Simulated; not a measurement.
# Sg⁴⁺ in [Rn] 5f14 6d2: an all-electron calculation

Wanted: eigenvalues, radial structure and energy terms of the seaborgium ion Sg4+.

Program: a radial shooting solver on a logarithmic mesh, Libxc functionals. Level of theory: scalar-relativistic Kohn-Sham, Wu-Cohen GGA, spin-polarised, spherical densities, point nucleus; open shells are filled with parallel spins first. These are calculated values, not measurements, unless marked.

## (1) The atom as given

- element: seaborgium (Z = 106)
- charge: +4
- electrons: 102
- configuration: [Rn] 5f14 6d2

The outer shells:

Sg⁴⁺
```
[Rn] core
5f [↑↓][↑↓][↑↓][↑↓][↑↓][↑↓][↑↓]
6d [↑ ][↑ ][  ][  ][  ]
```

In the logs a row gives level, spin channel, occupation and eigenvalue; Etot, Ekin, Encl (electron-nucleus), Eh (Hartree) and Exc are energies, all in hartree; err is the last residual, it the number of iterations.

## (2) Self-consistent calculation

Input:

```text
Z 106
configuration [Rn] 5f14 6d2
relativity scalar-relativistic
functional wc,pbe
spin polarised
nucleus point
c 137.035999084
```

Output:

```text
1s      1   1.0000       -6121.07773214
2s      1   1.0000       -1214.55437705
2p      1   3.0000        -942.25657174
3s      1   1.0000        -321.15288351
3p      1   3.0000        -247.97792592
3d      1   5.0000        -199.17791769
4s      1   1.0000         -89.68646071
4p      1   3.0000         -65.99989984
4d      1   5.0000         -47.40548244
4f      1   7.0000         -29.34915203
5s      1   1.0000         -22.90178614
5p      1   3.0000         -15.17280215
5d      1   5.0000          -8.60370553
5f      1   7.0000          -2.59530712
6s      1   1.0000          -4.86344947
6p      1   3.0000          -2.97559249
6d      1   2.0000          -1.50612807
1s      2   1.0000       -6121.07786695
2s      2   1.0000       -1214.55232472
2p      2   3.0000        -942.25470630
3s      2   1.0000        -321.15231196
3p      2   3.0000        -247.97734447
3d      2   5.0000        -199.17665050
4s      2   1.0000         -89.68487231
4p      2   3.0000         -65.99846014
4d      2   5.0000         -47.40376396
4f      2   7.0000         -29.34756420
5s      2   1.0000         -22.89798762
5p      2   3.0000         -15.16948173
5d      2   5.0000          -8.60021253
5f      2   7.0000          -2.58434068
6s      2   1.0000          -4.84212580
6p      2   3.0000          -2.93325814
6d      2   0.0000          -1.44183860
Etot -40528.68757496908
Ekin 51898.12935700826
Encl -106338.65239116395
Eh 14523.50043933158
Exc -611.664980144971
err 1.8101506902243256e-08
it 15
```

## (3) Orbitals and density

Radial moments (bohr):

| level | occupation | energy (eV) | <r> | outermost maximum (interpolated) | 90 % within | nodes |
| --- | --- | --- | --- | --- | --- | --- |
| 1s down | 1 | -166563 | 0.01081 | 0.00603 | 0.0204 | 0 |
| 1s up | 1 | -166563 | 0.01081 | 0.00603 | 0.0204 | 0 |
| 2s up | 1 | -33050 | 0.04540 | 0.0380 | 0.0716 | 1 |
| 2s down | 1 | -33050 | 0.04540 | 0.0380 | 0.0716 | 1 |
| 2p up | 3 | -25640 | 0.04466 | 0.0343 | 0.0734 | 0 |
| 2p down | 3 | -25640 | 0.04466 | 0.0343 | 0.0734 | 0 |
| 3s up | 1 | -8739.0 | 0.1180 | 0.109 | 0.174 | 2 |
| 3s down | 1 | -8739.0 | 0.1180 | 0.109 | 0.174 | 2 |
| 3p up | 3 | -6747.8 | 0.1263 | 0.116 | 0.189 | 1 |
| 3p down | 3 | -6747.8 | 0.1263 | 0.116 | 0.189 | 1 |
| 3d up | 5 | -5419.9 | 0.1159 | 0.0958 | 0.179 | 0 |
| 3d down | 5 | -5419.9 | 0.1159 | 0.0958 | 0.179 | 0 |
| 4s up | 1 | -2440.5 | 0.2524 | 0.242 | 0.361 | 3 |
| 4s down | 1 | -2440.4 | 0.2524 | 0.242 | 0.361 | 3 |
| 4p up | 3 | -1795.9 | 0.2796 | 0.267 | 0.403 | 2 |
| 4p down | 3 | -1795.9 | 0.2796 | 0.267 | 0.403 | 2 |
| 4d up | 5 | -1290.0 | 0.2887 | 0.269 | 0.425 | 1 |
| 4d down | 5 | -1289.9 | 0.2887 | 0.269 | 0.425 | 1 |
| 4f up | 7 | -798.63 | 0.2762 | 0.228 | 0.421 | 0 |
| 4f down | 7 | -798.59 | 0.2762 | 0.228 | 0.421 | 0 |
| 5s up | 1 | -623.19 | 0.5045 | 0.486 | 0.710 | 4 |
| 5s down | 1 | -623.09 | 0.5045 | 0.486 | 0.710 | 4 |
| 5p up | 3 | -412.87 | 0.5794 | 0.552 | 0.821 | 3 |
| 5p down | 3 | -412.78 | 0.5794 | 0.552 | 0.821 | 3 |
| 5d up | 5 | -234.12 | 0.6617 | 0.610 | 0.957 | 2 |
| 5d down | 5 | -234.02 | 0.6615 | 0.610 | 0.957 | 2 |
| 6s up | 1 | -132.34 | 1.075 | 0.995 | 1.52 | 5 |
| 6s down | 1 | -131.76 | 1.072 | 0.993 | 1.51 | 5 |
| 6p up | 3 | -80.970 | 1.349 | 1.22 | 1.93 | 4 |
| 6p down | 3 | -79.818 | 1.340 | 1.21 | 1.91 | 4 |
| 5f up | 7 | -70.622 | 0.8595 | 0.703 | 1.33 | 1 |
| 5f down | 7 | -70.323 | 0.8550 | 0.703 | 1.32 | 1 |
| 6d up | 2 | -40.984 | 1.877 | 1.62 | 2.74 | 3 |
| 6d down | 0 | -39.234 | 1.873 | 1.61 | 2.75 | 3 |

Radial density 4πr²ρ:

| r (bohr) | 4πr²ρ (e/bohr) |
| --- | --- |
| 0.000643 | 31.11 |
| 0.00101 | 50.58 |
| 0.00158 | 78.55 |
| 0.00247 | 113.6 |
| 0.00389 | 147.7 |
| 0.00609 | 162.6 |
| 0.00954 | 149.3 |
| 0.0150 | 139.6 |
| 0.0236 | 185.0 |
| 0.0369 | 216.2 |
| 0.0577 | 173.1 |
| 0.0910 | 212.8 |
| 0.142 | 158.3 |
| 0.223 | 163.8 |
| 0.352 | 86.67 |
| 0.551 | 63.71 |
| 0.862 | 35.59 |
| 1.35 | 13.58 |
| 2.13 | 2.374 |
| 3.33 | 0.1465 |

Radial Coulomb (F) and exchange (G) integrals, eV:

| integral | shells | value |
| --- | --- | --- |
| F0 | 6d, 6d | 13.066 |
| F2 | 6d, 6d | 7.109 |
| F4 | 6d, 6d | 4.802 |
| F0 | 6d, 5f | 16.087 |
| F2 | 6d, 5f | 4.996 |
| F4 | 6d, 5f | 2.547 |
| G1 | 6d, 5f | 2.067 |
| G3 | 6d, 5f | 1.742 |
| G5 | 6d, 5f | 1.371 |
| F0 | 6d, 6p | 14.859 |

X-ray form factor f at sin θ/λ (1/Å): 0.05: 101.17, 0.15: 95.23, 0.25: 86.18, 0.4: 72.47, 0.6: 58.46, 1: 41.78, 1.5: 30.39.

## (4) Summary of results

```
                        quantity                   value
                    total energy     -40528.6876 hartree
exchange-correlation share of it                  1.51 %
                            −T/E                  1.2805
          highest occupied level       6d up, -40.984 eV
    most extended occupied level  6d up, <r> = 1.88 bohr
 radius at density 0.001 e/bohr³               3.35 bohr
    maxima of the radial density                       5
         ionisation energy, NIST     47.2 (semi-emp.) eV
```

**Reading.** The radial density shows 5 maxima for 6 occupied principal shells; where shells overlap, one shows as a shoulder or not at all. −T/E is 1.281: with relativity the kinetic term as defined here no longer equals −E. The top level binds by 40.984 eV, 87 % of the NIST ionisation energy of 47.2 eV; the potential of a semilocal functional falls off too fast, so its top eigenvalue is too shallow. Open shells are spherical and high-spin; term and fine-structure splittings are not resolved. Spin-orbit splitting is averaged out at the scalar-relativistic level.

The run behind this needed 0.42 s (wall time) on one thread (processor not recorded).
